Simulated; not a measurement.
# FeNi3: a relaxation

Wanted: a converged relaxation for FeNi3, and a check of what comes out. The structure is shown as the input types it.

Computed with an electronic-structure code (DFT, PBEsol, PAW with the program's default frozen-core files, scalar-relativistic; relaxation of cell and atoms, unless a step's input says otherwise).

**1. The system as given**

Symmetry: Pm-3m, No. 221, cubic system. The conventional cell has a = 3.545 Å, b = 3.545 Å, c = 3.545 Å, α = 90.00°, β = 90.00°, γ = 90.00°. Fe (site symmetry m-3m) is surrounded by 12 Ni at 2.51 Å. Around Ni (site symmetry 4/mmm) lie 4 Fe at 2.51 Å and 8 Ni at 2.51 Å.

Coordinates:

```cif
data_structure
_symmetry_space_group_name_H-M 'P 1'
_symmetry_Int_Tables_number 1
_cell_length_a 3.5450
_cell_length_b 3.5450
_cell_length_c 3.5450
_cell_angle_alpha 90.000
_cell_angle_beta 90.000
_cell_angle_gamma 90.000
_cell_volume 44.55
loop_
_atom_site_label
_atom_site_type_symbol
_atom_site_fract_x
_atom_site_fract_y
_atom_site_fract_z
_atom_site_occupancy
Fe1 Fe 0.00000 0.00000 0.00000 1
Ni1 Ni 0.00000 0.50000 0.50000 1
Ni2 Ni 0.50000 0.00000 0.50000 1
Ni3 Ni 0.50000 0.50000 0.00000 1
```

**2. Input and run**

input.yaml reads:

```yaml
crystal:
  lattice:
    - [3.545, 0.0, 0.0]
    - [0.0, 3.545, 0.0]
    - [0.0, 0.0, 3.545]
  atoms:
    - { symbol: Fe, position: [0.0, 0.0, 0.0], spin: 3.0 }
    - { symbol: Ni, position: [0.0, 0.5, 0.5], spin: 1.5 }
    - { symbol: Ni, position: [0.5, 0.0, 0.5], spin: 1.5 }
    - { symbol: Ni, position: [0.5, 0.5, 0.0], spin: 1.5 }
magnetization:
  spin_polarized: true
kpoints:
  mp_grid: { grid: [10, 10, 10] }
scf:
  occupations: { method: fermi_dirac, width: 0.05 }
  max_iter: 50
hamiltonian:
  xc: pbesol
  pseudopotentials: { kind: paw }
relax:
  f_tol: 0.002
  max_steps: 80
  cell: {}
output:
  forces: true
  stress: true
basis:
  ecutwfc: "120 eV"
```

Run with:

```
> dft run input.yaml --threads 2 --pin off --max-ram 8192MiB --backend cpu --events-out ev --progress --plain --runs-dir out
```

The log of the run:

```text
Warning: basis.ecutwfc = 120 eV is below the records' recommended 420 eV, and the density's cutoff is lower with it unless basis.ecutrho_ratio is high enough to keep the records' density cutoff: compare with a run at a higher cutoff
Engine: dft
Pseudopotentials: kind: paw
Pseudopotential: Fe, paw, valence charge 16, recommended cutoff 420 eV (normal), Fe.paw
Pseudopotential: Ni, paw, valence charge 18, recommended cutoff 420 eV (normal), Ni.paw
Functional definition: PBEsol
  exchange = pbesol_x
  correlation = pbesol_c
Crystal: 4 atoms, lattice volume = 44.550 Å³
Basis set: ecut = 120 eV, 147 PW (Γ), exchange–correlation on 30×30×30 points (8 copies of the dense FFT grid, shifted against one another)
Bands: 47, of which v1, the nominal top of the filled ones, is band 35 counted from 1 (34 counted from 0)
Symmetry: 48 space group operations
Space group: Pm-3m (ITA 221), of the structure as read, at distance tolerance 3.5e-5 Å
Magnetic group: BNS 221.92 (UNI 1594), of the structure as read, at distance tolerance 3.5e-5 Å
k-points: 56 of 1000
Non-local potential: Fe, projectors of the file, l = 0: 3, l = 1: 2, l = 2: 3, l = 3: 1
Non-local potential: Ni, projectors of the file, l = 0: 3, l = 1: 2, l = 2: 3, l = 3: 1
PAW form: soft (Blöchl's): semilocal exchange-correlation on the pseudo side does not see the compensation charge
PAW frozen core: Fe, regenerated for the run's functional, and the local potential with it (the file was generated under x = pbe(κ = 0.804, μ = 0.2195149727645171), c = pbe(β = 0.06672455060314922))
PAW frozen core: Ni, regenerated for the run's functional, and the local potential with it (the file was generated under x = pbe(κ = 0.804, μ = 0.2195149727645171), c = pbe(β = 0.06672455060314922))
PAW one-centre angular grid: Fe, 590 points (default); XC on 64 Gauss nodes
PAW one-centre angular grid: Ni, 590 points (default); XC on 64 Gauss nodes
Initial density: superposition of atomic densities (chi_scale 0.1, normalization cell)
Starting moments: Σ|m| = 7.5 μB on 4 of 4 sites
Initial wavefunctions: pseudopotential atomic-orbital guess
Functional: x = pbesol(κ = 0.804, μ = 0.12345679012345678), c = pbesol(β = 0.046)
SCF iter   1: F=—  HF=-21408.833605 eV  |F-HF|=—  |Δ(HF+E_count)|=         —  Δρ=1.23e0 (↑1.23e0 ↓8.79e-1)  dr2=1.05e3  dr2_m=1.55e1  M=3.457 μB ∫|m|=3.476 μB  β_m=0.30  ethr=3.10e-3  ⟨swp⟩=1.0  Hψ=14958  notcnv=0
Mixer restart at iter 1: flushing history
preconditioner: auto → Kerker (q_TF=auto, 2.942 Å⁻¹)  [metal: Δε(μ)=0.009 eV  Ē_g=11.891 eV  σ=0.050 eV  W_gap=0.05  n_scr=18 (ndim 8)  ℏωp=34.3 eV  f_vac=0.072  D(μ)=4.10/eV (n_scr^D=56)]
spin=Collinear: Kerker preconditioning applied to the charge; magnetization (m = ρ↑ − ρ↓) channel mixes plain (no charge-response kernel on spin).
SCF iter   2: F=—  HF=-20979.185371 eV  |F-HF|=—  |Δ(HF+E_count)|=    4.30e2  Δρ=7.20e-1 (↑7.20e-1 ↓4.90e-1)  dr2=3.49e2  dr2_m=6.27e0  M=4.315 μB ∫|m|=4.315 μB  β_m=0.49  ethr=3.10e-3  ⟨swp⟩=3.1  Hψ=12745  notcnv=0  defer=308
SCF iter   3: F=—  HF=-20777.265588 eV  |F-HF|=—  |Δ(HF+E_count)|=    2.02e2  Δρ=1.38e-1 (↑1.38e-1 ↓4.94e-2)  dr2=6.14e0  dr2_m=1.95e0  M=2.375 μB ∫|m|=2.375 μB  β_m=0.68  ethr=3.10e-3  ⟨swp⟩=3.7  Hψ=13912  notcnv=0  defer=245
SCF iter   4: F=—  HF=-20796.303798 eV  |F-HF|=—  |Δ(HF+E_count)|=    1.90e1  Δρ=5.95e-2 (↑4.78e-2 ↓5.95e-2)  dr2=3.65e0  dr2_m=1.14e-1  M=1.087 μB ∫|m|=1.087 μB  β_m=0.76  ethr=3.10e-3  ⟨swp⟩=2.7  Hψ=11581  notcnv=0  defer=321
SCF iter   5: F=—  HF=-20802.160704 eV  |F-HF|=—  |Δ(HF+E_count)|=    5.86e0  Δρ=4.48e-2 (↑4.48e-2 ↓4.34e-2)  dr2=3.32e0  dr2_m=1.85e-2  M=0.469 μB ∫|m|=0.469 μB  β_m=0.88  ethr=3.10e-3  ⟨swp⟩=2.1  Hψ=6969  notcnv=0  defer=368
SCF iter   6: F=—  HF=-20794.195543 eV  |F-HF|=—  |Δ(HF+E_count)|=    7.97e0  Δρ=7.08e-2 (↑4.95e-2 ↓7.08e-2)  dr2=3.92e0  dr2_m=1.55e-1  M=-1.594 μB ∫|m|=1.594 μB  β_m=0.88  ethr=3.10e-3  ⟨swp⟩=3.1  Hψ=11115  notcnv=0  defer=367
SCF iter   7: F=—  HF=-20800.878030 eV  |F-HF|=—  |Δ(HF+E_count)|=         —  Δρ=3.88e-2 (↑2.44e-2 ↓3.88e-2)  dr2=1.96e-1  dr2_m=3.35e-1  M=0.257 μB ∫|m|=0.262 μB  β_m=1.00  ethr=3.10e-3  ⟨swp⟩=2.1  Hψ=9056  notcnv=0  defer=392
Mixer restart at iter 7: flushing history
SCF iter   8: F=—  HF=-20801.348300 eV  |F-HF|=—  |Δ(HF+E_count)|=   4.70e-1  Δρ=1.83e-2 (↑1.83e-2 ↓1.31e-2)  dr2=5.33e-1  dr2_m=1.89e-2  M=-0.072 μB ∫|m|=0.073 μB  β_m=0.88  ethr=7.14e-5  ⟨swp⟩=2.2  Hψ=9754  notcnv=0  defer=362
SCF iter   9: F=—  HF=-20802.249322 eV  |F-HF|=—  |Δ(HF+E_count)|=   9.01e-1  Δρ=1.36e-2 (↑1.20e-2 ↓1.36e-2)  dr2=4.99e-1  dr2_m=8.32e-4  M=0.032 μB ∫|m|=0.032 μB  β_m=0.94  ethr=7.14e-5  ⟨swp⟩=2.2  Hψ=8465  notcnv=0  defer=362
SCF iter  10: F=—  HF=-20802.604105 eV  |F-HF|=—  |Δ(HF+E_count)|=   3.55e-1  Δρ=1.04e-2 (↑1.04e-2 ↓6.13e-3)  dr2=1.79e-1  dr2_m=6.70e-3  M=-0.087 μB ∫|m|=0.088 μB  β_m=0.88  ethr=7.14e-5  ⟨swp⟩=2.3  Hψ=9273  notcnv=0  defer=362
SCF iter  11: F=—  HF=-20802.691998 eV  |F-HF|=—  |Δ(HF+E_count)|=   8.79e-2  Δρ=5.21e-3 (↑5.21e-3 ↓5.03e-3)  dr2=2.59e-2  dr2_m=4.36e-3  M=0.053 μB ∫|m|=0.053 μB  β_m=0.99  ethr=7.14e-5  ⟨swp⟩=2.6  Hψ=8607  notcnv=0  defer=362
SCF iter  12: F=—  HF=-20802.716344 eV  |F-HF|=—  |Δ(HF+E_count)|=   2.43e-2  Δρ=2.21e-3 (↑1.40e-3 ↓2.21e-3)  dr2=4.48e-3  dr2_m=2.45e-4  M=0.016 μB ∫|m|=0.016 μB  β_m=0.99  ethr=3.70e-5  ⟨swp⟩=2.1  Hψ=8245  notcnv=0  defer=357
SCF iter  13: F=—  HF=-20802.722145 eV  |F-HF|=—  |Δ(HF+E_count)|=   5.80e-3  Δρ=1.12e-3 (↑1.12e-3 ↓6.96e-4)  dr2=1.45e-3  dr2_m=7.25e-5  M=0.002 μB ∫|m|=0.002 μB  β_m=0.99  ethr=6.39e-6  ⟨swp⟩=1.3  Hψ=5413  notcnv=0  defer=357
SCF iter  14: F=—  HF=-20802.722341 eV  |F-HF|=—  |Δ(HF+E_count)|=   1.95e-4  Δρ=3.00e-4 (↑3.00e-4 ↓1.63e-4)  dr2=7.11e-5  dr2_m=1.10e-5  M=0.002 μB ∫|m|=0.002 μB  β_m=0.99  ethr=2.08e-6  ⟨swp⟩=2.0  Hψ=6525  notcnv=0  defer=357
SCF iter  15: F=—  HF=-20802.707061 eV  |F-HF|=—  |Δ(HF+E_count)|=   1.53e-2  Δρ=9.28e-5 (↑8.39e-5 ↓9.28e-5)  dr2=1.00e-5  dr2_m=1.82e-7  M=0.000 μB ∫|m|=0.000 μB  β_m=1.00  ethr=1.02e-7  ⟨swp⟩=2.3  Hψ=8979  notcnv=0  defer=357
SCF iter  16: F=—  HF=-20802.707086 eV  |F-HF|=—  |Δ(HF+E_count)|=   2.56e-5  Δρ=6.88e-5 (↑6.88e-5 ↓6.49e-5)  dr2=1.05e-5  dr2_m=5.84e-9  M=-0.000 μB ∫|m|=0.000 μB  β_m=0.99  ethr=1.43e-8  ⟨swp⟩=2.0  Hψ=6362  notcnv=0  defer=357
SCF iter  17: F=—  HF=-20802.707085 eV  |F-HF|=—  |Δ(HF+E_count)|=   1.90e-6  Δρ=1.73e-5 (↑1.55e-5 ↓1.73e-5)  dr2=6.72e-7  dr2_m=6.57e-10  M=-0.000 μB ∫|m|=0.000 μB  β_m=1.00  ethr=1.43e-8  ⟨swp⟩=2.0  Hψ=7177  notcnv=0  defer=357
SCF iter  18: F=—  HF=-20802.707086 eV  |F-HF|=—  |Δ(HF+E_count)|=   1.76e-6  Δρ=9.76e-6 (↑8.19e-6 ↓9.76e-6)  dr2=2.04e-7  dr2_m=3.59e-10  M=-0.000 μB ∫|m|=0.000 μB  β_m=1.00  ethr=9.59e-10  ⟨swp⟩=2.0  Hψ=6372  notcnv=0  defer=357
SCF iter  19: F=—  HF=-20802.707087 eV  |F-HF|=—  |Δ(HF+E_count)|=   4.66e-7  Δρ=2.90e-6 (↑2.41e-6 ↓2.90e-6)  dr2=1.41e-8  dr2_m=4.92e-11  M=-0.000 μB ∫|m|=0.000 μB  β_m=1.00  ethr=2.91e-10  ⟨swp⟩=2.0  Hψ=6952  notcnv=0  defer=357
SCF iter  20: F=-20802.707087 eV  HF=-20802.707087 eV  |F-HF|=2.91e-10  |Δ(HF+E_count)|=   2.97e-8  Δρ=4.11e-7 (↑3.91e-7 ↓4.11e-7)  dr2=3.79e-10  dr2_m=1.17e-13  M=-0.000 μB ∫|m|=0.000 μB  ethr=2.02e-11  ⟨swp⟩=1.0  Hψ=12903  notcnv=0
WARN: the starting moments were not kept: the SCF closed with an absolute magnetisation of 9.4e-7 μB, where they sum to 7.5 μB in size (4 sites). That is at most 0.1 of that sum. Measured as dr2_m measures the in/out step, that magnetisation stands 1.2e-13 eV from none, at or under the dr2_threshold of 1.0e-7 eV: it is no larger than a step whose dr2_m would equal this threshold. The system may hold no moment; this SCF shows only that its start led to no more than that. To try another start: raise the starting moments (crystal.atoms[].spin, magnetization.per_species, magnetization.initial_magnetization, or on a non-collinear deck that types none of these the spinor_matrix: blocks that start its atoms; where the total moment is fixed, keep their sum and leave initial_magnetization as it is; typed ones take the place of any that the run laid by itself, positive ones on a crystal's lanthanoids without a Hubbard term where scf.initial_density.shell_occupations: [] is typed) or, if the notice of its spin-set hold's release reads "site moments contracting" or "site moments show no strong build", lengthen the hold (scf.mixing.spin_hold: { on: { confirm: 4 } }). Each may lead to a state that holds a moment. A second SCF, from the converged charge density, with the starting moments and any scf.initial_density.shell_occupations laid on it anew, would have followed, and was not run: the deck does not ask for one (magnetization.retry_lost_moments is false, the default). To let it run, set magnetization.retry_lost_moments: true and run the deck again, where that key's refused combinations let it; where memory then withholds it, that run's warning says so.
SCF 1 converged in 20 iterations: F = -20802.707087 eV  dr2 = 3.79e-10
relax step   1: F+E_penalty+E_count = -20802.70708682 eV  Δ(F+E_penalty+E_count) = +0.000e0 eV  max|allowed force component| = 9.151e-29 eV/Å  Δτ_max = 0.0000 Å  P = -524.486 GPa  Ω = 44.550 Å³  (20 SCF iters, dr2 threshold 1.00e-7 eV, accepted)
[... 22 lines left out ...]
relax step   2: F+E_penalty+E_count = -21182.05835488 eV  Δ(F+E_penalty+E_count) = -3.794e2 eV  max|allowed force component| = 1.263e-28 eV/Å  Δτ_max = 0.0000 Å  P = +4167.465 GPa  Ω = 38.347 Å³  energy of the carried Pulay correction = +4.436e2 eV  (13 SCF iters, dr2 threshold 4.00e-7 eV, rejected (line search))
[... 39 lines left out ...]
relax step  76: F+E_penalty+E_count = -20865.15727302 eV  Δ(F+E_penalty+E_count) = -8.558e-2 eV  max|allowed force component| = 6.153e-29 eV/Å  Δτ_max = 0.0000 Å  P = +0.003 GPa  Ω = 26.716 Å³  energy of the carried Pulay correction = -7.013e0 eV  (3 SCF iters, dr2 threshold 4.00e-7 eV, accepted)
[... 31 lines left out ...]
relax step  78: F+E_penalty+E_count = -20858.04039340 eV  Δ(F+E_penalty+E_count) = +1.028e1 eV  max|allowed force component| = 2.643e-29 eV/Å  Δτ_max = 0.0000 Å  P = -0.111 GPa  Ω = 26.822 Å³  energy of the carried Pulay correction = -1.034e1 eV  (10 SCF iters, dr2 threshold 4.00e-7 eV, accepted)
[... 25 lines left out ...]
relax step  80: F+E_penalty+E_count = -20877.53126405 eV  Δ(F+E_penalty+E_count) = -1.948e1 eV  max|allowed force component| = 4.023e-29 eV/Å  Δτ_max = 0.0000 Å  P = -246.518 GPa  Ω = 26.822 Å³  stress off target by 2.47e2 GPa  SCF on the basis re-selected at this cell (its energy is not comparable with the rows above)  (13 SCF iters)
[... 1 line left out ...]
Step failed. What follows is not a result of the run: it is the report of the last solve that finished, which converged after 13 SCF iterations.
Magnetization: -0.0000 μB (35.0000 up, 35.0000 down)
Absolute magnetization: 0.0000 μB (∫|ρ↑−ρ↓|, with the PAW one-centre terms)
Spin contamination: 0.0000 ħ² per cell (⟨S²⟩ above its minimum at these occupations)
Per-site moments (μB) at R_I (Å): [(-2.5060907529519575e-12, 0.8731186782027708), (-6.514124433727946e-12, 0.8731186782027708), (-6.514081727338023e-12, 0.8731186782027708), (-6.513851629245215e-12, 0.8731186782027708)]
Free energy (F): -20877.531264 eV
Harris-Foulkes:  -20877.531264 eV  (|F-HF|=3.64e-12)
Internal energy: -20877.517253 eV  (E = F + TS)
E sigma→0 (E₀):  -20877.524259 eV
Entropy (-TS):   -0.014011 eV (-3.503 meV/atom)
Fermi energy:    41.075905 eV
--- Per-component energies (eV) ---
  E_band       = -1084.165293
  E_kinetic    = 2040.390530
  E_local      = -6935.617716  (includes V_loc(G=0)·N_el)
  E_nonlocal   = 1649.041824
  E_hartree    = 2392.444123
  E_xc         = -552.666957
  E_vxc        = -719.024601  (∫ρ·V_xc dr)
  E_paw        = -5943.043457  (= ΣΔE_a)
  E_vpaw       = -1900.172293  (= ΣTr[D̂ρ^β])
  E_aug_tail   = -3.671305  (compensation charges beyond the density's cutoff)
  E_ewald      = -13525.165364
  E_core_change = 0.771068  (= ΣΔE_core)
  E_smearing   = -0.014011  (= −TS)
  E_closure    = 0.000000  (closes the sum)
  Σ components = -20877.531264   (vs F -20877.531264, Δ=0.00e0)
--- Forces (eV/Å), atoms counted from 1 ---
  atom   1  Fe     0.00000000    -0.00000000    -0.00000000
  atom   2  Ni    -0.00000000     0.00000000     0.00000000
  atom   3  Ni    -0.00000000    -0.00000000     0.00000000
  atom   4  Ni     0.00000000     0.00000000     0.00000000
  max |Σ_I F_I| component: 5.73e-29 eV/Å
--- Stress (GPa, compression-positive) ---
     -246.518182       0.000000       0.000000
        0.000000    -246.518182       0.000000
        0.000000       0.000000    -246.518182
  P = ⅓ Tr σ = -246.5182 GPa (-2465.182 kbar)
End of that report.
Error: variable-cell relaxation did not converge after 80 `relax_step` rows, as none of its last 21 fresh-basis SCF(s) at a relaxed cell met both thresholds with a finite energy. The last misses `relax.cell.stress_tol`: largest allowed force component 4.02e-29 eV/Å (`relax.f_tol` 2.00e-3 eV/Å), stress off the target on the free part of the cell 2.47e2 GPa (`relax.cell.stress_tol` 5.00e-2 GPa), F+E_penalty+E_count -20877.53126405 eV. The closest is row 71, whose structure comes with this error. Larger ratio of force or stress to its threshold at each such SCF whose figures are numbers: 12742.145, 21228.119, 26903.112, 41294.925, 48807.744, 37964.485, 32622.039, 22509.462, 18565.023, 23621.798, 21816.675, 14964.512, 10441.198, 2919.444, 2307.368, 7421.623, 5014.054, 829.504, 2378.475, 3489.223, 4930.364. The dense FFT grid had 15×15×15 points at the cell where the steps before the first such SCF started and, at each such SCF in turn, 15×15×15, 15×15×15, 15×15×15, 15×15×15, 12×12×12, 12×12×12, 12×12×12, 12×12×12, 12×12×12, 12×12×12, 12×12×12, 12×12×12, 12×12×12, 12×12×12, 12×12×12, 12×12×12, 12×12×12, 12×12×12, 12×12×12, 12×12×12, 12×12×12, so 1 of them had another grid than the one listed just before. After the last such SCF `relax.max_steps` ran out. If the threshold ratios fall while the rows' cell is stable, continue in a new run from this error's structure with a larger `relax.max_steps`. Ratios that fall only as the cell collapses won't converge, and for ratios that don't fall see `relax.cell`. Where this run's directory can be resumed (`checkpoint.write`), a resume goes on for up to `relax.max_steps` more
  cell:  # Å, volume = 26.6689 Å³
    - [2.987685780934261, -1.8210413671262636e-31, 1.0678902875713677e-30]
    - [-1.820399390478135e-31, 2.987685780934261, 1.0523602204455922e-30]
    - [1.0679544852361805e-30, 1.0523281216131857e-30, 2.987685780934261]
  atoms:
    - { symbol: Fe, position: [-4.909131154722003e-46, 3.1566067481893927e-46, 2.4481494341500325e-46] }
    - { symbol: Ni, position: [5.254869241218064e-46, 0.5, 0.5] }
    - { symbol: Ni, position: [0.5, -4.598010586065806e-46, 0.5] }
    - { symbol: Ni, position: [0.5, 0.5, 4.3790577010150533e-47] }
```

It took 2 min on 2 threads of Intel Xeon Platinum 8488C (Sapphire Rapids), shared host; peak memory 0.37 GiB.

**3. Reading the log**

The relaxation ended unconverged: on a basis chosen afresh at the relaxed cell, the thresholds were not met. Its message: «variable-cell relaxation did not converge after 80 `relax_step` rows, as none of its last 21 fresh-basis SCF(s) at a relaxed cell met both thresholds with a finite energy. The last misses `relax.cell.stress_tol`: largest allowed force component 4.02e-29 eV/Å (`relax.f_tol` 2.00e-3 eV/Å) ...»

In the input, basis.ecutwfc is 120 eV. With so few plane waves the basis is incomplete by a wide margin. The potentials' recommended cutoff is 420 eV.

Remedy: delete basis.ecutwfc (the default then holds).

**4. Second try**

Other changes include scf.max_iter.

Changes to input.yaml since step 2:

```diff
@@ -16,3 +16,2 @@
   occupations: { method: fermi_dirac, width: 0.05 }
-  max_iter: 50
 hamiltonian:
@@ -27,3 +26 @@
   stress: true
-basis:
-  ecutwfc: "120 eV"
```

Run with:

```
> dft run input.yaml --threads 2 --pin off --max-ram 8192MiB --backend cpu --events-out ev --progress --plain --runs-dir out
```

The main lines of its log:

```text
[...]
Basis set: ecut = 420 eV, 895 PW (Γ), exchange–correlation on 48×48×48 points (8 copies of the dense FFT grid, shifted against one another)
[...]
Magnetic group: BNS 221.92 (UNI 1594), of the structure as read, at distance tolerance 3.5e-5 Å
k-points: 56 of 1000
[...]
SCF iter   1: F=—  HF=-21862.142586 eV  |F-HF|=—  |Δ(HF+E_count)|=         —  Δρ=7.07e-2 (↑7.07e-2 ↓6.17e-2)  dr2=4.19e0  dr2_m=2.35e-1  M=6.088 μB ∫|m|=6.451 μB  β_m=0.30  ethr=3.10e-3  ⟨swp⟩=5.5  Hψ=17209  notcnv=0  defer=28
[...]
preconditioner: auto → Kerker (q_TF=auto, 2.942 Å⁻¹)  [metal: Δε(μ)=0.005 eV  Ē_g=9.766 eV  σ=0.050 eV  W_gap=0.02  n_scr=18 (ndim 8)  ℏωp=34.3 eV  f_vac=0.000  D(μ)=2.27/eV (n_scr^D=18)]
[...]
SCF iter   2: F=—  HF=-21860.875126 eV  |F-HF|=—  |Δ(HF+E_count)|=    1.27e0  Δρ=4.05e-2 (↑2.20e-2 ↓4.05e-2)  dr2=3.83e-1  dr2_m=2.97e-1  M=5.887 μB ∫|m|=6.282 μB  β_m=0.33  ethr=3.10e-3  ⟨swp⟩=2.3  Hψ=8671  notcnv=0  defer=375
[...]
relax step   1: F+E_penalty+E_count = -21864.04621901 eV  Δ(F+E_penalty+E_count) = +0.000e0 eV  max|allowed force component| = 7.310e-29 eV/Å  Δτ_max = 0.0000 Å  P = -9.724 GPa  Ω = 44.550 Å³  (16 SCF iters, dr2 threshold 1.00e-7 eV, accepted)
[...]
Basis set: ecut = 420 eV, 847 PW (Γ), exchange–correlation on 48×48×48 points (8 copies of the dense FFT grid, shifted against one another)
[...]
relax step   2: F+E_penalty+E_count = -21864.10052054 eV  Δ(F+E_penalty+E_count) = -5.430e-2 eV  max|allowed force component| = 1.917e-28 eV/Å  Δτ_max = 0.0000 Å  P = -4.586 GPa  Ω = 43.357 Å³  energy of the carried Pulay correction = +4.737e-4 eV  (11 SCF ite
[...]
Basis set: ecut = 420 eV, 799 PW (Γ), exchange–correlation on 48×48×48 points (8 copies of the dense FFT grid, shifted against one another)
[...]
relax step   3: F+E_penalty+E_count = -21864.11423490 eV  Δ(F+E_penalty+E_count) = -1.371e-2 eV  max|allowed force component| = 3.458e-29 eV/Å  Δτ_max = 0.0000 Å  P = +0.497 GPa  Ω = 42.345 Å³  energy of the carried Pulay correction = +8.858e-4 eV  (11 SCF ite
[...]
relax step   4: F+E_penalty+E_count = -21864.11433944 eV  Δ(F+E_penalty+E_count) = -1.045e-4 eV  max|allowed force component| = 7.363e-29 eV/Å  Δτ_max = 0.0000 Å  P = +0.001 GPa  Ω = 42.438 Å³  energy of the carried Pulay correction = +8.476e-4 eV  (7 SCF iter
[...]
SCF iter   9: F=—  HF=-21864.113457 eV  |F-HF|=—  |Δ(HF+E_count)|=  7.28e-11  Δρ=1.02e-7 (↑3.27e-8 ↓1.02e-7)  dr2=2.46e-12  dr2_m=1.62e-12  M=4.718 μB ∫|m|=5.132 μB  β_m=0.95  ethr=1.00e-12  ⟨swp⟩=1.0  Hψ=5264  notcnv=0
SCF iter  10: F=-21864.113457 eV  HF=-21864.113457 eV  |F-HF|=2.55e-11  |Δ(HF+E_count)|=  1.46e-11  Δρ=2.38e-7 (↑3.40e-8 ↓2.38e-7)  dr2=3.33e-11  dr2_m=4.16e-12  M=4.718 μB ∫|m|=5.132 μB  ethr=1.00e-12  ⟨swp⟩=2.9  Hψ=15954  notcnv=0
[...]
relax step   5: F+E_penalty+E_count = -21864.11345726 eV  Δ(F+E_penalty+E_count) = +8.822e-4 eV  max|allowed force component| = 4.523e-29 eV/Å  Δτ_max = 0.0000 Å  P = +0.014 GPa  Ω = 42.438 Å³  stress off target by 1.37e-2 GPa  SCF on the basis re-selected at 
[...]
SCF converged after 10 iterations
Magnetization: 4.7181 μB (37.3590 up, 32.6410 down)
[...]
Free energy (F): -21864.113457 eV
[...]
E sigma→0 (E₀):  -21864.101842 eV
[...]
Fermi energy:    19.201397 eV
[...]
  P = ⅓ Tr σ = 0.0137 GPa (0.137 kbar)
--- Relaxed structure (4 steps of the walk, 4 accepted, 1 SCFs on fresh bases) ---
[...]
```

Wall time 32 s (2 threads of Intel Xeon Platinum 8488C (Sapphire Rapids), shared host); peak memory 0.53 GiB.

**5. Results**

| quantity | value |
| --- | --- |
| first try | not converged |
| cause | cutoff far too low |
| second try | converged |
| energy (zero set by the potentials) | -21864.1135 eV |
| pressure | 0.01 GPa |
| absolute moment | 5.14 μB |
| largest force | 0.000 eV/Å |

The mended input goes through.
